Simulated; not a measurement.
# Bi2Te3: phonons and Grüneisen parameters

How does the lattice vibrate, and how do the modes shift with volume? Displacements sample a 1×1×1 mesh. Runs: cell and atoms relaxed (PAW); volume scaled by 0.970, atoms relaxed (PAW); volume scaled by 1.030, atoms relaxed (PAW); reference run (PAW); volume scaled by 0.970 (PAW); volume scaled by 1.030 (PAW); mode Grüneisen parameters (PAW); linear response at the zone centre with the field response (PAW).

Computed with an electronic-structure code (DFT PBEsol, frozen-core PAW, scalar-relativistic unless said, unless a step's input says otherwise).

1 further run of the same task is left out (set aside as unsound or not needed).

## 1. The system as given

The structure is trigonal, space group R-3m (No. 166). Conventional cell: a = 4.386 Å, b = 4.386 Å, c = 30.497 Å, α = 90.00°, β = 90.00°, γ = 120.00°. Around Bi (site symmetry 3m) lie 6 Te at 3.07 to 3.25 Å. Around Te (site symmetry -3m) lie 6 Bi at 3.25 Å. Around Te (site symmetry 3m) lie 3 Bi at 3.07 Å.

Structure file:

```
CELL_PARAMETERS angstrom
2.19300 1.26613 10.16567
-2.19300 1.26613 10.16567
0.00000 -2.53226 10.16567
ATOMIC_POSITIONS crystal
Bi 0.40000 0.40000 0.40000
Bi 0.60000 0.60000 0.60000
Te 0.00000 0.00000 0.00000
Te 0.20950 0.20950 0.20950
Te 0.79050 0.79050 0.79050
```

Cartesian axes are those of the input's lattice vectors. The structure goes back to a database entry.

## 2. Cell and atoms relaxed, PAW

The input, input.yaml:

```yaml
crystal:
  lattice:
    - [2.193, 1.26612914033, 10.1656666667]
    - [-2.193, 1.26612914033, 10.1656666667]
    - [0.0, -2.53225828067, 10.1656666667]
  atoms:
    - { symbol: Bi, position: [0.4, 0.4, 0.4] }
    - { symbol: Bi, position: [0.6, 0.6, 0.6] }
    - { symbol: Te, position: [0.0, 0.0, 0.0] }
    - { symbol: Te, position: [0.2095, 0.2095, 0.2095] }
    - { symbol: Te, position: [0.7905, 0.7905, 0.7905] }
kpoints:
  mp_grid: { grid: [8, 8, 8] }
scf:
  occupations: { method: fermi_dirac, width: 0.1 }
hamiltonian:
  xc: pbesol
  pseudopotentials: { kind: paw }
relax:
  f_tol: 0.002
  max_steps: 80
  cell: {}
output:
  forces: true
  stress: true
```

The run is started by

```sh
dft run input.yaml --threads 2 --pin off --max-ram 6144MiB --backend cpu --events-out ev --progress --plain --runs-dir out
```

Log:

```text
basis.fft_grid_basis auto: the FFT boxes are laid along the combinations [[1, 0, -1], [0, 1, -1], [0, 0, 1]] of the cell's own vectors, 4.386, 4.386 and 10.476 Å long. The dense box has 30×30×72 points. Along the cell's own vectors, as sized, it would have 72×72×72, 5.76 times as many. Of the 12 symmetry operations that the crystal satisfies within crystal.symmetry.tolerance (time reversal apart; of a slab, those that keep its plane) the dense box along the cell's own vectors carries 12, and the one as laid loses 8 of those. basis.fft_grid_basis: typed keeps the cell's own vectors: state it where this run's energies or levels are differenced outside the engine with another run's, or held beside a run that keeps those vectors.
Engine: dft
Pseudopotentials: kind: paw
Pseudopotential: Bi, paw, valence charge 15, recommended cutoff 420 eV (normal), Bi.paw
Pseudopotential: Te, paw, valence charge 16, recommended cutoff 420 eV (normal), Te.paw
Functional definition: PBEsol
  exchange = pbesol_x
  correlation = pbesol_c
Crystal: 5 atoms, lattice volume = 169.357 Å³
Basis set: ecut = 420 eV, 3345 PW (Γ), FFT grids on a1−a3, a2−a3, a3, exchange–correlation on 60×60×144 points (8 copies of the dense FFT grid, shifted against one another)
Bands: 47, of which v1, the nominal top of the filled ones, is band 39 counted from 1 (38 counted from 0)
Symmetry: 12 space group operations
Space group: R-3m (ITA 166), of the structure as read, at distance tolerance 5.5e-5 Å
k-points: 65 of 512
Non-local potential: Bi, projectors of the file, l = 0: 2, l = 1: 2, l = 2: 2, l = 3: 2
Non-local potential: Te, projectors of the file, l = 0: 2, l = 1: 2, l = 2: 2, l = 3: 2
PAW form: soft (Blöchl's): semilocal exchange-correlation on the pseudo side does not see the compensation charge
PAW frozen core: Bi, regenerated for the run's functional, and the local potential with it (the file was generated under x = pbe(κ = 0.804, μ = 0.2195149727645171), c = pbe(β = 0.06672455060314922))
PAW frozen core: Te, regenerated for the run's functional, and the local potential with it (the file was generated under x = pbe(κ = 0.804, μ = 0.2195149727645171), c = pbe(β = 0.06672455060314922))
PAW one-centre angular grid: Bi, 590 points (default); XC on 64 Gauss nodes
PAW one-centre angular grid: Te, 590 points (default); XC on 64 Gauss nodes
Initial density: superposition of atomic densities (neutral atoms: chi_scale 0, normalization atom), corrected by the library's trained network
Initial wavefunctions: pseudopotential atomic-orbital guess
Functional: x = pbesol(κ = 0.804, μ = 0.12345679012345678), c = pbesol(β = 0.046)
SCF iter   1: F=—  HF=-45189.661289 eV  |F-HF|=—  |Δ(HF+E_count)|=         —  Δρ=2.01e-3  dr2=1.24e-2  ethr=1.77e-3  ⟨swp⟩=9.3  Hψ=13369  notcnv=0
preconditioner: auto → Resta (q_TF=auto, 2.398 Å⁻¹)  ε∞=4.2  [insulator: Δε(μ)=0.224 eV  Ē_g=8.393 eV  σ=0.100 eV  W_gap=0.50  n_scr=42 (ndim 8)  ℏωp=15.1 eV  f_vac=0.015  D(μ)=0.09/eV (n_scr^D=0)  ε∞_Penn≈4.2]
SCF iter   2: F=—  HF=-45189.654649 eV  |F-HF|=—  |Δ(HF+E_count)|=   6.64e-3  Δρ=1.07e-3  dr2=2.12e-3  ethr=1.59e-5  ⟨swp⟩=2.0  Hψ=5124  notcnv=0
SCF iter   3: F=—  HF=-45189.654417 eV  |F-HF|=—  |Δ(HF+E_count)|=   2.32e-4  Δρ=3.56e-4  dr2=7.39e-4  ethr=2.72e-6  ⟨swp⟩=2.0  Hψ=4931  notcnv=0
SCF iter   4: F=—  HF=-45189.654391 eV  |F-HF|=—  |Δ(HF+E_count)|=   2.53e-5  Δρ=1.72e-4  dr2=6.89e-5  ethr=9.48e-7  ⟨swp⟩=1.4  Hψ=3118  notcnv=0
SCF iter   5: F=—  HF=-45189.654419 eV  |F-HF|=—  |Δ(HF+E_count)|=   2.79e-5  Δρ=6.55e-5  dr2=1.50e-5  ethr=8.83e-8  ⟨swp⟩=3.0  Hψ=6139  notcnv=0
SCF iter   6: F=—  HF=-45189.654421 eV  |F-HF|=—  |Δ(HF+E_count)|=   1.77e-6  Δρ=1.66e-5  dr2=7.45e-7  ethr=1.92e-8  ⟨swp⟩=2.2  Hψ=3821  notcnv=0
SCF iter   7: F=-45189.654421 eV  HF=-45189.654421 eV  |F-HF|=7.76e-9  |Δ(HF+E_count)|=   4.54e-7  Δρ=4.11e-6  dr2=3.91e-8  ethr=1.28e-10  ⟨swp⟩=4.0  Hψ=14095  notcnv=0
SCF 1 converged in 7 iterations: F = -45189.654421 eV  dr2 = 3.91e-8
relax step   1: F+E_penalty+E_count = -45189.65442132 eV  Δ(F+E_penalty+E_count) = +0.000e0 eV  max|allowed force component| = 1.196e-1 eV/Å  Δτ_max = 0.0000 Å  P = -0.597 GPa  Ω = 169.357 Å³  (7 SCF iters, dr2 threshold 1.00e-7 eV, accepted)
Crystal: 5 atoms, lattice volume = 166.609 Å³
Basis set: ecut = 420 eV, 3261 PW (Γ), FFT grids on a1−a3, a2−a3, a3, exchange–correlation on 60×60×144 points (8 copies of the dense FFT grid, shifted against one another)
Initial density: handed on by an earlier stage of this run
Initial wavefunctions: those handed on with the density
iter 1 solved again at ethr=1.60e-6 eV; its pass at ethr=3.10e-3 eV (dr2=1.25e-3 eV) is discarded
SCF iter   1: F=—  HF=-45189.656066 eV  |F-HF|=—  |Δ(HF+E_count)|=         —  Δρ=6.87e-4  dr2=1.25e-3  ethr=1.60e-6  ⟨swp⟩=2.1  Hψ=17564  notcnv=0
preconditioner: auto → Kerker (q_TF=auto, 2.404 Å⁻¹)  [metal: Δε(μ)=0.205 eV  Ē_g=8.499 eV  σ=0.100 eV  W_gap=0.46  n_scr=42 (ndim 8)  ℏωp=15.2 eV  f_vac=0.011  D(μ)=0.09/eV (n_scr^D=0)]
SCF iter   2: F=—  HF=-45189.655901 eV  |F-HF|=—  |Δ(HF+E_count)|=   1.65e-4  Δρ=4.45e-4  dr2=6.34e-4  ethr=1.60e-6  ⟨swp⟩=1.0  Hψ=3055  notcnv=0
SCF iter   3: F=—  HF=-45189.655762 eV  |F-HF|=—  |Δ(HF+E_count)|=   1.39e-4  Δρ=9.49e-5  dr2=4.11e-5  ethr=8.13e-7  ⟨swp⟩=2.0  Hψ=3786  notcnv=0
SCF iter   4: F=—  HF=-45189.655771 eV  |F-HF|=—  |Δ(HF+E_count)|=   8.59e-6  Δρ=3.42e-5  dr2=7.53e-6  ethr=5.27e-8  ⟨swp⟩=2.5  Hψ=4589  notcnv=0
SCF iter   5: F=—  HF=-45189.655772 eV  |F-HF|=—  |Δ(HF+E_count)|=   8.67e-7  Δρ=1.25e-5  dr2=1.07e-6  ethr=9.65e-9  ⟨swp⟩=2.0  Hψ=3834  notcnv=0
SCF iter   6: F=-45189.655771 eV  HF=-45189.655772 eV  |F-HF|=1.60e-7  |Δ(HF+E_count)|=   1.07e-7  Δρ=5.70e-6  dr2=2.53e-7  ethr=6.41e-10  ⟨swp⟩=5.0  Hψ=10484  notcnv=0
SCF 2 converged in 6 iterations: F = -45189.655771 eV  dr2 = 2.53e-7
relax step   2: F+E_penalty+E_count = -45189.65577145 eV  Δ(F+E_penalty+E_count) = -1.350e-3 eV  max|allowed force component| = 1.270e-1 eV/Å  Δτ_max = 0.0240 Å  P = +0.567 GPa  Ω = 166.609 Å³  energy of the carried Pulay correction = +4.729e-4 eV  (6 SCF iters, dr2 threshold 5.00e-7 eV, accepted)
Crystal: 5 atoms, lattice volume = 167.958 Å³
Basis set: ecut = 420 eV, 3291 PW (Γ), FFT grids on a1−a3, a2−a3, a3, exchange–correlation on 60×60×144 points (8 copies of the dense FFT grid, shifted against one another)
iter 1 solved again at ethr=8.67e-7 eV; its pass at ethr=3.10e-3 eV (dr2=6.77e-4 eV) is discarded
SCF iter   1: F=—  HF=-45189.659511 eV  |F-HF|=—  |Δ(HF+E_count)|=         —  Δρ=3.27e-4  dr2=4.83e-4  ethr=8.67e-7  ⟨swp⟩=3.0  Hψ=15707  notcnv=0
preconditioner: auto → Kerker (q_TF=auto, 2.401 Å⁻¹)  [metal: Δε(μ)=0.213 eV  Ē_g=8.451 eV  σ=0.100 eV  W_gap=0.48  n_scr=42 (ndim 8)  ℏωp=15.2 eV  f_vac=0.012  D(μ)=0.09/eV (n_scr^D=0)]
SCF iter   2: F=—  HF=-45189.659467 eV  |F-HF|=—  |Δ(HF+E_count)|=   4.45e-5  Δρ=2.13e-4  dr2=2.48e-4  ethr=6.19e-7  ⟨swp⟩=1.0  Hψ=3055  notcnv=0
SCF iter   3: F=—  HF=-45189.659421 eV  |F-HF|=—  |Δ(HF+E_count)|=   4.59e-5  Δρ=5.23e-5  dr2=1.84e-5  ethr=3.18e-7  ⟨swp⟩=2.0  Hψ=3666  notcnv=0
SCF iter   4: F=—  HF=-45189.659420 eV  |F-HF|=—  |Δ(HF+E_count)|=   7.38e-7  Δρ=2.29e-5  dr2=3.18e-6  ethr=2.36e-8  ⟨swp⟩=1.4  Hψ=3235  notcnv=0
SCF iter   5: F=-45189.659420 eV  HF=-45189.659420 eV  |F-HF|=2.28e-7  |Δ(HF+E_count)|=   1.78e-7  Δρ=8.37e-6  dr2=4.84e-7  ethr=6.41e-10  ⟨swp⟩=3.8  Hψ=12742  notcnv=0
SCF 3 converged in 5 iterations: F = -45189.659420 eV  dr2 = 4.84e-7
relax step   3: F+E_penalty+E_count = -45189.65941994 eV  Δ(F+E_penalty+E_count) = -3.648e-3 eV  max|allowed force component| = 2.340e-3 eV/Å  Δτ_max = 0.0107 Å  P = -0.014 GPa  Ω = 167.958 Å³  energy of the carried Pulay correction = +2.397e-4 eV  (5 SCF iters, dr2 threshold 5.00e-7 eV, accepted)
Crystal: 5 atoms, lattice volume = 167.894 Å³
Basis set: ecut = 420 eV, 3279 PW (Γ), FFT grids on a1−a3, a2−a3, a3, exchange–correlation on 60×60×144 points (8 copies of the dense FFT grid, shifted against one another)
iter 1 solved again at ethr=1.73e-9 eV; its pass at ethr=3.10e-3 eV (dr2=1.35e-6 eV) is discarded
SCF iter   1: F=—  HF=-45189.659434 eV  |F-HF|=—  |Δ(HF+E_count)|=         —  Δρ=2.54e-5  dr2=9.60e-7  ethr=1.73e-9  ⟨swp⟩=3.0  Hψ=15573  notcnv=0
preconditioner: auto → Kerker (q_TF=auto, 2.401 Å⁻¹)  [metal: Δε(μ)=0.213 eV  Ē_g=8.452 eV  σ=0.100 eV  W_gap=0.48  n_scr=42 (ndim 8)  ℏωp=15.2 eV  f_vac=0.011  D(μ)=0.09/eV (n_scr^D=0)]
SCF iter   2: F=—  HF=-45189.659441 eV  |F-HF|=—  |Δ(HF+E_count)|=   7.22e-6  Δρ=1.46e-5  dr2=4.60e-7  ethr=1.23e-9  ⟨swp⟩=1.0  Hψ=3055  notcnv=0
SCF iter   3: F=—  HF=-45189.659441 eV  |F-HF|=—  |Δ(HF+E_count)|=   2.44e-8  Δρ=3.87e-6  dr2=1.50e-7  ethr=5.89e-10  ⟨swp⟩=2.1  Hψ=5478  notcnv=0
SCF iter   4: F=—  HF=-45189.659441 eV  |F-HF|=—  |Δ(HF+E_count)|=   7.24e-9  Δρ=1.47e-6  dr2=2.63e-8  ethr=1.93e-10  ⟨swp⟩=1.3  Hψ=3095  notcnv=0
SCF iter   5: F=—  HF=-45189.659441 eV  |F-HF|=—  |Δ(HF+E_count)|=   1.71e-9  Δρ=6.26e-7  dr2=2.67e-9  ethr=3.37e-11  ⟨swp⟩=2.0  Hψ=3549  notcnv=0
SCF iter   6: F=-45189.659441 eV  HF=-45189.659441 eV  |F-HF|=1.96e-10  |Δ(HF+E_count)|=  2.55e-10  Δρ=2.37e-7  dr2=3.29e-10  ethr=1.00e-12  ⟨swp⟩=3.3  Hψ=11689  notcnv=0
SCF 4 converged in 6 iterations: F = -45189.659441 eV  dr2 = 3.29e-10
relax step   4: F+E_penalty+E_count = -45189.65944070 eV  Δ(F+E_penalty+E_count) = -2.077e-5 eV  max|allowed force component| = 1.710e-3 eV/Å  Δτ_max = 0.0009 Å  P = -0.003 GPa  Ω = 167.894 Å³  energy of the carried Pulay correction = +2.508e-4 eV  (6 SCF iters, dr2 threshold 3.42e-10 eV, accepted)
Initial wavefunctions: pseudopotential atomic-orbital guess (no wavefunctions were taken with the density)
iter 1 solved again at ethr=3.07e-7 eV; its pass at ethr=3.10e-3 eV (dr2=2.39e-4 eV) is discarded
SCF iter   1: F=—  HF=-45189.659177 eV  |F-HF|=—  |Δ(HF+E_count)|=         —  Δρ=1.01e-5  dr2=2.81e-8  ethr=3.07e-7  ⟨swp⟩=3.8  Hψ=21321  notcnv=0
eigensolver tolerance schedule: the retry pair's looser diagonalisation over-reported the residual by 8497.98 of it (diagonalisation noise at 5.27 of the residual, at the tolerance the schedule requests for it); recorded, not acted on — ethr = c·dr2/N_el stays at c = 1.0e-1
preconditioner: auto → Kerker (q_TF=auto, 2.401 Å⁻¹)  [metal: Δε(μ)=0.213 eV  Ē_g=8.452 eV  σ=0.100 eV  W_gap=0.48  n_scr=42 (ndim 8)  ℏωp=15.2 eV  f_vac=0.012  D(μ)=0.09/eV (n_scr^D=0)]
SCF iter   2: F=—  HF=-45189.659183 eV  |F-HF|=—  |Δ(HF+E_count)|=   5.69e-6  Δρ=5.43e-6  dr2=9.03e-9  ethr=3.61e-11  ⟨swp⟩=3.7  Hψ=8367  notcnv=0
SCF iter   3: F=—  HF=-45189.659183 eV  |F-HF|=—  |Δ(HF+E_count)|=   4.11e-9  Δρ=1.35e-6  dr2=2.13e-9  ethr=1.16e-11  ⟨swp⟩=2.0  Hψ=5591  notcnv=0
SCF iter   4: F=—  HF=-45189.659183 eV  |F-HF|=—  |Δ(HF+E_count)|=   1.46e-9  Δρ=6.48e-7  dr2=5.19e-10  ethr=2.73e-12  ⟨swp⟩=2.2  Hψ=5080  notcnv=0
SCF iter   5: F=-45189.659183 eV  HF=-45189.659183 eV  |F-HF|=4.37e-11  |Δ(HF+E_count)|=  2.62e-10  Δρ=1.13e-7  dr2=3.85e-11  ethr=1.00e-12  ⟨swp⟩=4.0  Hψ=12871  notcnv=0
SCF 5 converged in 5 iterations: F = -45189.659183 eV  dr2 = 3.85e-11
relax step   5: F+E_penalty+E_count = -45189.65918281 eV  Δ(F+E_penalty+E_count) = +2.579e-4 eV  max|allowed force component| = 1.709e-3 eV/Å  Δτ_max = 0.0000 Å  P = -0.002 GPa  Ω = 167.894 Å³  stress off target by 9.42e-3 GPa  SCF on the basis re-selected at this cell (its energy is not comparable with the rows above)  (5 SCF iters)
basis re-selected at this cell: Δ(F+E_penalty+E_count) = +2.579e-4 eV, ΔP = +0.000 GPa vs the last step (what re-selecting the basis moved, of the pressure what is left beyond the Pulay correction that the steps carried, after the strain that the cell walked since its last selection, with what the two solves' SCF thresholds leave and, on support functions, any second-order correction that the steps lacked; it is no measure of the basis error at this ecutwfc). This SCF's stress stands 9.42e-3 GPa from its target on what of the cell is left free (relax.cell.stress_tol is 5.00e-2 GPa) and its largest allowed force component is 1.71e-3 eV/Å (relax.f_tol is 2.00e-3 eV/Å): within both
SCF converged after 5 iterations
Free energy (F): -45189.659183 eV
Harris-Foulkes:  -45189.659183 eV  (|F-HF|=4.37e-11)
Internal energy: -45189.654621 eV  (E = F + TS)
E sigma→0 (E₀):  -45189.656902 eV
Entropy (-TS):   -0.004562 eV (-0.912 meV/atom)
Fermi energy:    9.415465 eV
--- Per-component energies (eV) ---
  E_band       = -991.109976
  E_kinetic    = 1146.245951
  E_local      = -6851.309335  (includes V_loc(G=0)·N_el)
  E_nonlocal   = 202.709433
  E_hartree    = 3414.004869
  E_xc         = -671.848605
  E_vxc        = -602.053273  (∫ρ·V_xc dr)
  E_paw        = -34772.363603  (= ΣΔE_a)
  E_vpaw       = -1714.711454  (= ΣTr[D̂ρ^β])
  E_aug_tail   = -0.001535  (compensation charges beyond the density's cutoff)
  E_ewald      = -7658.395746
  E_core_change = 1.303950  (= ΣΔE_core)
  E_smearing   = -0.004562  (= −TS)
  E_closure    = 0.000000  (closes the sum)
  Σ components = -45189.659183   (vs F -45189.659183, Δ=0.00e0)
--- Forces (eV/Å), atoms counted from 1 ---
  atom   1  Bi     0.00000000     0.00000000    -0.00023232
  atom   2  Bi    -0.00000000    -0.00000000     0.00023232
  atom   3  Te    -0.00000000    -0.00000000    -0.00000000
  atom   4  Te     0.00000000     0.00000000    -0.00170936
  atom   5  Te    -0.00000000    -0.00000000     0.00170936
  max |Σ_I F_I| component: 2.47e-31 eV/Å
--- Stress (GPa, compression-positive) ---
        0.001211       0.000000       0.000000
        0.000000       0.001211       0.000000
        0.000000       0.000000      -0.009422
  P = ⅓ Tr σ = -0.0023 GPa (-0.023 kbar)
--- Relaxed structure (4 steps of the walk, 4 accepted, 1 SCFs on fresh bases) ---
  F+E_penalty+E_count = -45189.65918281 eV   max|allowed force component| = 1.709e-3 eV/Å   (the final SCF, on the basis selected at the relaxed cell)
  cell:  # Å, volume = 167.8940 Å³
    - [2.1911778111396223, 1.2650770991021403, 10.094604719341463]
    - [-2.1911778111396223, 1.2650770991021403, 10.094604719341463]
    - [6.487587100959785e-34, -2.5301541982092477, 10.094604719340841]
  atoms:
    - { symbol: Bi, position: [0.3998900369614088, 0.3998900369614088, 0.3998900369614087] }
    - { symbol: Bi, position: [0.6001099630385914, 0.6001099630385914, 0.6001099630385912] }
    - { symbol: Te, position: [-2.4174754149196727e-20, -2.417475414919675e-20, -2.4174754149164533e-20] }
    - { symbol: Te, position: [0.20990551044180242, 0.20990551044180242, 0.2099055104418024] }
    - { symbol: Te, position: [0.7900944895581977, 0.7900944895581977, 0.7900944895581974] }
```

Wall time 30 s (2 threads of Intel Xeon 6975P-C (Granite Rapids), shared host); peak memory 0.73 GiB.

Relaxation path:

| step | energy from step 1 (eV/cell) | largest force component (eV/Å) | pressure (GPa) | volume (Å³) |
| --- | --- | --- | --- | --- |
| 1 | 0.0000 | 0.1196 | -0.60 | 169.36 |
| 2 | -0.0013 | 0.1270 | 0.57 | 166.61 |
| 3 | -0.0050 | 0.0023 | -0.01 | 167.96 |
| 4 | -0.0050 | 0.0017 | 0.00 | 167.89 |
| 5 | -0.0048 | 0.0017 | 0.00 | 167.89 |

Step 1 is the start. Step 5 repeats the geometry before on a plane-wave basis chosen anew for that cell, so the energy can jump there without any move; the table keeps such jumps.

| input's cell | before | after | change |
| --- | --- | --- | --- |
| a (Å) | 10.476 | 10.407 | -0.7 % |
| b (Å) | 10.476 | 10.407 | -0.7 % |
| c (Å) | 10.476 | 10.407 | -0.7 % |
| α (°) | 24.17 | 24.31 | +0.14° |
| β (°) | 24.17 | 24.31 | +0.14° |
| γ (°) | 24.17 | 24.31 | +0.14° |
| volume (Å³/atom) | 33.87 | 33.58 | -0.9 % |

The largest move, 0.01 Å, apart from the change of the cell, is shared by several atoms, Te5 among them.

## 3. Volume scaled by 0.970, atoms relaxed, PAW

The input, input.yaml:

```yaml
crystal:
  lattice:
    - [2.1690431886, 1.25229766882, 9.99263204327]
    - [-2.1690431886, 1.25229766882, 9.99263204327]
    - [0.0, -2.50459533765, 9.99263204327]
  atoms:
    - { symbol: Bi, position: [0.399890036961, 0.399890036961, 0.399890036961] }
    - { symbol: Bi, position: [0.600109963039, 0.600109963039, 0.600109963039] }
    - { symbol: Te, position: [0.0, 0.0, 0.0] }
    - { symbol: Te, position: [0.209905510442, 0.209905510442, 0.209905510442] }
    - { symbol: Te, position: [0.790094489558, 0.790094489558, 0.790094489558] }
kpoints:
  mp_grid: { grid: [8, 8, 8] }
scf:
  occupations: { method: fixed }
hamiltonian:
  xc: pbesol
  pseudopotentials: { kind: paw }
relax:
  f_tol: 0.002
  max_steps: 80
output:
  forces: true
  stress: true
```

The run is started by

```sh
dft run input.yaml --threads 2 --pin off --max-ram 6144MiB --backend cpu --events-out ev --progress --plain --runs-dir out
```

Log, cut to the lines that bear on the results:

```text
Warning: output.stress: scf.convergence.dr2_threshold = 4e-9 eV (the default of a walk held to its f_tol) is looser than the 5e-10 eV advised for a printed stress (1e-10 eV for each atom of the cell: 5). What an SCF threshold leaves in a stress goes as its square root, and in the free [...]
[... 4 set-up lines as earlier in the session ...]
[...]
  P = ⅓ Tr σ = 1.2387 GPa (12.387 kbar)
--- Relaxed structure (4 steps of the walk, 4 accepted, 0 SCFs on fresh bases) ---
  F+E_penalty+E_count = -45189.63965117 eV   max|allowed force component| = 7.846e-5 eV/Å
  atoms:
    - { symbol: Bi, position: [0.40040157689104544, 0.40040157689104544, 0.4004015768910454] }
    - { symbol: Bi, position: [0.5995984231089546, 0.5995984231089546, 0.5995984231089547] }
    - { symbol: Te, position: [-3.6166719898940244e-20, -3.6166719898940256e-20, -3.616671989885428e-20] }
    - { symbol: Te, position: [0.20840524236471633, 0.20840524236471633, 0.20840524236471633] }
    - { symbol: Te, position: [0.7915947576352838, 0.7915947576352838, 0.7915947576352839] }
```

Run time: 17 s. Hardware: 2 threads of Intel Xeon 6975P-C (Granite Rapids), shared host; peak memory 0.69 GiB.

The steps of the relaxation:

| step | energy from step 1 (eV/cell) | largest force component (eV/Å) |
| --- | --- | --- |
| 1 | 0.0000 | 0.2043 |
| 2 | -0.0066 | 0.0994 |
| 3 | -0.0080 | 0.0077 |
| 4 | -0.0080 | 0.0001 |

Step 1 is the start.

The largest move, 0.04 Å, is shared by several atoms, Te5 among them.

## 4. Volume scaled by 1.030, atoms relaxed, PAW

Edit input.yaml of step 3 so:

```diff
@@ -2,5 +2,5 @@
   lattice:
-    - [2.1690431886, 1.25229766882, 9.99263204327]
-    - [-2.1690431886, 1.25229766882, 9.99263204327]
-    - [0.0, -2.50459533765, 9.99263204327]
+    - [2.21287405196, 1.27760342958, 10.19455780115]
+    - [-2.21287405196, 1.27760342958, 10.19455780115]
+    - [0.0, -2.55520685917, 10.19455780115]
   atoms:
```

The run is started by

```sh
dft run input.yaml --threads 2 --pin off --max-ram 6144MiB --backend cpu --events-out ev --progress --plain --runs-dir out
```

Log, cut to the lines that bear on the results:

```text
Warning: output.stress: scf.convergence.dr2_threshold = 4e-9 eV (the default of a walk held to its f_tol) is looser than the 5e-10 eV advised for a printed stress (1e-10 eV for each atom of the cell: 5). What an SCF threshold leaves in a stress goes as its square root, and in the free [...]
[... 4 set-up lines as earlier in the session ...]
[...]
  P = ⅓ Tr σ = -0.9592 GPa (-9.592 kbar)
--- Relaxed structure (5 steps of the walk, 5 accepted, 0 SCFs on fresh bases) ---
  F+E_penalty+E_count = -45189.64228508 eV   max|allowed force component| = 2.539e-5 eV/Å
  atoms:
    - { symbol: Bi, position: [0.39922204228342806, 0.39922204228342806, 0.3992220422834279] }
    - { symbol: Bi, position: [0.600777957716572, 0.600777957716572, 0.600777957716572] }
    - { symbol: Te, position: [1.1415015290517004e-19, 1.141501529051702e-19, 1.141501529049467e-19] }
    - { symbol: Te, position: [0.2116124308720323, 0.2116124308720323, 0.21161243087203224] }
    - { symbol: Te, position: [0.7883875691279679, 0.7883875691279679, 0.7883875691279675] }
```

Run time: 23 s. Hardware: 2 threads of Intel Xeon 6975P-C (Granite Rapids), shared host; peak memory 0.71 GiB.

Step by step:

| step | energy from step 1 (eV/cell) | largest force component (eV/Å) |
| --- | --- | --- |
| 1 | 0.0000 | 0.1792 |
| 2 | -0.0070 | 0.0800 |
| 3 | -0.0079 | 0.0026 |
| 4 | -0.0079 | 0.0026 |
| 5 | -0.0079 | 0.0000 |

Step 1 is the start. Step 4 solves the same geometry again.

The largest move, 0.05 Å, is shared by several atoms, Te4 among them.

(Part 1 of 2 ends here.)
